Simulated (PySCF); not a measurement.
# CH2BrF (bromofluoromethane): r2SCAN/cc-pVDZ

Aim: the energy change on altering one bond length of CH2BrF (bromofluoromethane) at r2SCAN/cc-pVDZ, from 2 runs. The job is set up through a Python script.

The results are computed with PySCF 2.14.0.

2 further runs of the same task are left out: 2 set aside as unsound or not needed. Runs told in other sessions of the task aren't counted.

**1. The system as given**

CH2BrF: 5 atoms, total charge 0, spin state singlet. SMILES: `FCBr`. Geometry: relaxed at PBE0-D4/def2-TZVP.

Bond lengths: F1–C2 1.352 Å, C2–Br3 1.935 Å, C2–H4 1.088 Å, C2–H5 1.088 Å. Angles: F1–C2–Br3 110.7°, F1–C2–H4 109.8°, F1–C2–H5 109.8°, Br3–C2–H4 106.9°, Br3–C2–H5 106.9°, H4–C2–H5 112.8°.

**2. A single-point energy at r2SCAN/cc-pVDZ**

job.py reads:

```python
from pyscf import gto, dft

mol = gto.Mole()
mol.atom = '''
F      1.298053     2.212302     0.308025
C      0.283459    -0.126045     0.144753
Br    -2.919438    -0.023622    -1.616094
H      1.526332    -1.348509    -0.945619
H     -0.093919    -0.853211     2.030700
'''
mol.unit = 'bohr'
mol.basis = 'cc-pvdz'
mol.max_memory = 1860
mol.verbose = 4
mol.charge = 0
mol.spin = 0
mol.build()

calc0 = dft.RKS(mol, xc='r2scan')
calc0.grids.level = 5
calc0.conv_tol = 1e-10
calc0.kernel()
if not calc0.converged:
    calc0 = calc0.newton().run(calc0.mo_coeff, calc0.mo_occ)

etot = calc0.e_tot
print('E(%s) = %.9f' % ('R2SCAN', etot))
```

Started as:

```bash
$ OMP_NUM_THREADS=1 python job.py
```

Output:

```text
<dir> SyntaxWarning: invalid escape sequence '\W'
  S = {(paw_set(r)[0], bool(re.search(r"spin_orbit\W+true|paw_fr", str((r.get("files") or {}).get("input") or "")) or re.search("(?i)spin.orbit\W+(value\W+)?(true|yes)|value\W+spin-orbit", json.dumps(r.get("inputs"), default=str)))) for r in records}

PySCF version 2.14.0

[INPUT] num. atoms = 5
[INPUT] num. electrons = 52
[INPUT] charge = 0
[INPUT] spin (= nelec alpha-beta = 2S) = 0
[INPUT] symmetry False subgroup None
[INPUT] Mole.unit = bohr
[INPUT] Symbol           X                Y                Z      unit          X                Y                Z       unit  Magmom
[INPUT]  1 F      0.686900066166   1.170699802073   0.162999810394 AA    1.298053000000   2.212302000000   0.308025000000 Bohr   0.0
[INPUT]  2 C      0.150000043030  -0.066700141550   0.076599988812 AA    0.283459000000  -0.126045000000   0.144753000000 Bohr   0.0
[INPUT]  3 Br    -1.544900058294  -0.012500224076  -0.855200115505 AA   -2.919438000000  -0.023622000000  -1.616094000000 Bohr   0.0
[INPUT]  4 H      0.807700110698  -0.713600231521  -0.500400025013 AA    1.526332000000  -1.348509000000  -0.945619000000 Bohr   0.0
[INPUT]  5 H     -0.049699794472  -0.451499817306   1.074600162215 AA   -0.093919000000  -0.853211000000   2.030700000000 Bohr   0.0

nuclear repulsion = 165.599943535053
number of shells = 22
number of NR pGTOs = 143
number of NR cGTOs = 65
basis = cc-pvdz
ecp = {}

******** <class 'pyscf.dft.rks.RKS'> ********
method = RKS
initial guess = minao
damping factor = 0
level_shift factor = 0
DIIS = <class 'pyscf.scf.diis.CDIIS'>
diis_start_cycle = 1
diis_space = 8
diis_damp = 0
SCF conv_tol = 1e-10
SCF conv_tol_grad = None
SCF max_cycles = 50
direct_scf = True
direct_scf_tol = 1e-13
XC library pyscf.dft.libxc version 7.0.0
    S. Lehtola, C. Steigemann, M. J.T. Oliveira, and M. A.L. Marques.,  SoftwareX 7, 1–5 (2018)
XC functionals = r2scan
    J. W. Furness, A. D. Kaplan, J. Ning, J. P. Perdew, and J. Sun.,  J. Phys. Chem. Lett. 11, 8208-8215 (2020)
    J. W. Furness, A. D. Kaplan, J. Ning, J. P. Perdew, and J. Sun.,  J. Phys. Chem. Lett. 11, 9248-9248 (2020)
    J. W. Furness, A. D. Kaplan, J. Ning, J. P. Perdew, and J. Sun.,  J. Phys. Chem. Lett. 11, 8208-8215 (2020)
    J. W. Furness, A. D. Kaplan, J. Ning, J. P. Perdew, and J. Sun.,  J. Phys. Chem. Lett. 11, 9248-9248 (2020)
radial grids:
    Treutler-Ahlrichs [JCP 102, 346 (1995); DOI:10.1063/1.469408] (M4) radial grids

becke partition: Becke, JCP 88, 2547 (1988); DOI:10.1063/1.454033
pruning grids: <function nwchem_prune>
grids dens level: 5
symmetrized grids: False
atomic radii adjust function: <function treutler_atomic_radii_adjust>
small_rho_cutoff = 0
Set gradient conv threshold to 1e-05
Initial guess from minao.
tot grids = 178672
init E= -2712.34079904328
  HOMO = -0.304221755617889  LUMO = -0.0480223043534256  gap/eV = 6.97154
cycle= 1 E= -2713.15433876411  delta_E= -0.814  |g|= 0.457  |ddm|= 1.94
  HOMO = -0.246962165026155  LUMO = -0.0356230399974962  gap/eV = 5.75083
cycle= 2 E= -2713.07794399889  delta_E= 0.0764  |g|= 0.809  |ddm|= 0.765
  HOMO = -0.252552982704546  LUMO = -0.0186679091083013  gap/eV = 6.36434
cycle= 3 E= -2713.18916975925  delta_E= -0.111  |g|= 0.0454  |ddm|= 0.512
  HOMO = -0.262905224338885  LUMO = -0.027903650412993  gap/eV = 6.39472
cycle= 4 E= -2713.18964094427  delta_E= -0.000471  |g|= 0.0128  |ddm|= 0.0547
  HOMO = -0.260395744089092  LUMO = -0.02593594656698  gap/eV = 6.37998
cycle= 5 E= -2713.18967942474  delta_E= -3.85e-05  |g|= 0.00336  |ddm|= 0.0169
  HOMO = -0.26069941744398  LUMO = -0.0257885652675043  gap/eV = 6.39225
cycle= 6 E= -2713.18968179183  delta_E= -2.37e-06  |g|= 0.00184  |ddm|= 0.0048
  HOMO = -0.260679969929333  LUMO = -0.0258975119469911  gap/eV = 6.38876
cycle= 7 E= -2713.18968268253  delta_E= -8.91e-07  |g|= 0.00013  |ddm|= 0.0016
  HOMO = -0.260655461205267  LUMO = -0.0258841818315227  gap/eV = 6.38845
cycle= 8 E= -2713.18968268711  delta_E= -4.58e-09  |g|= 2.84e-05  |ddm|= 0.000141
  HOMO = -0.260655209107039  LUMO = -0.02588449881633  gap/eV = 6.38844
cycle= 9 E= -2713.18968268737  delta_E= -2.59e-10  |g|= 4.47e-06  |ddm|= 3.31e-05
  HOMO = -0.26065591474756  LUMO = -0.0258850196167222  gap/eV = 6.38844
cycle= 10 E= -2713.18968268738  delta_E= -1e-11  |g|= 4.6e-07  |ddm|= 5.31e-06
  HOMO = -0.260655939018879  LUMO = -0.0258850587318733  gap/eV = 6.38844
Extra cycle  E= -2713.18968268737  delta_E= 4.55e-12  |g|= 5.4e-07  |ddm|= 8.29e-07
converged SCF energy = -2713.18968268737
E(R2SCAN) = -2713.189682687
```

Wall time 27 s (1 thread of Arm Neoverse V1, shared host); peak memory 0.34 GiB.

**3. The distorted shape at the same level**

mol.xyz reads:

```xyz
5

F      0.358027     1.494173     0.451521
C     -0.178873     0.256773     0.365121
Br    -1.873773     0.310973    -0.566679
H      0.807700    -0.713600    -0.500400
H     -0.378573    -0.128027     1.363121
```

run.py reads:

```python
from pyscf import gto, dft

mol = gto.M(
    atom='mol.xyz',
    max_memory=1860,
    verbose=3,
    basis='cc-pvdz',
    charge=0,
)

ks = dft.RKS(mol, xc='r2scan')
ks.conv_tol = 1e-10
ks.grids.level = 5
ks.kernel()
if not ks.converged:
    ks = ks.newton().run(ks.mo_coeff, ks.mo_occ)

e_tot = ks.e_tot
print('E = %.10f Eh' % e_tot)
```

Started as:

```bash
$ OMP_NUM_THREADS=1 python run.py
```

Output:

```text
<dir> SyntaxWarning: invalid escape sequence '\W'
  S = {(paw_set(r)[0], bool(re.search(r"spin_orbit\W+true|paw_fr", str((r.get("files") or {}).get("input") or "")) or re.search("(?i)spin.orbit\W+(value\W+)?(true|yes)|value\W+spin-orbit", json.dumps(r.get("inputs"), default=str)))) for r in records}
converged SCF energy = -2713.11943003324
E = -2713.1194300332 Eh
```

It took 30 s on 1 thread of Arm Neoverse V1, shared host; peak memory 0.34 GiB.

**4. What came out**

Level: r2SCAN/cc-pVDZ.

```
                                                         quantity           value
                                        first shape: total energy  -2713.18968 Eh
                                       first shape: dipole moment          1.79 D
                                         first shape: HOMO energy        -7.09 eV
                                         first shape: LUMO energy        -0.70 eV
                                       first shape: HOMO–LUMO gap         6.39 eV
                                    distorted shape: total energy  -2713.11943 Eh
                                   distorted shape: dipole moment          1.35 D
                                     distorted shape: HOMO energy        -7.02 eV
                                     distorted shape: LUMO energy        -1.88 eV
                                   distorted shape: HOMO–LUMO gap         5.14 eV
energy change with the C2–H4 bond stretched from 1.088 to 1.632 Å        1.912 eV
```

With the C2–H4 bond stretched from 1.088 to 1.632 Å the energy rises by 1.91 eV (44 kcal/mol). The first shape isn't relaxed at this level, so the change isn't measured from a minimum. Mulliken charges (first shape) run from -0.19 on F1 to +0.16 on C2; they depend strongly on the basis.
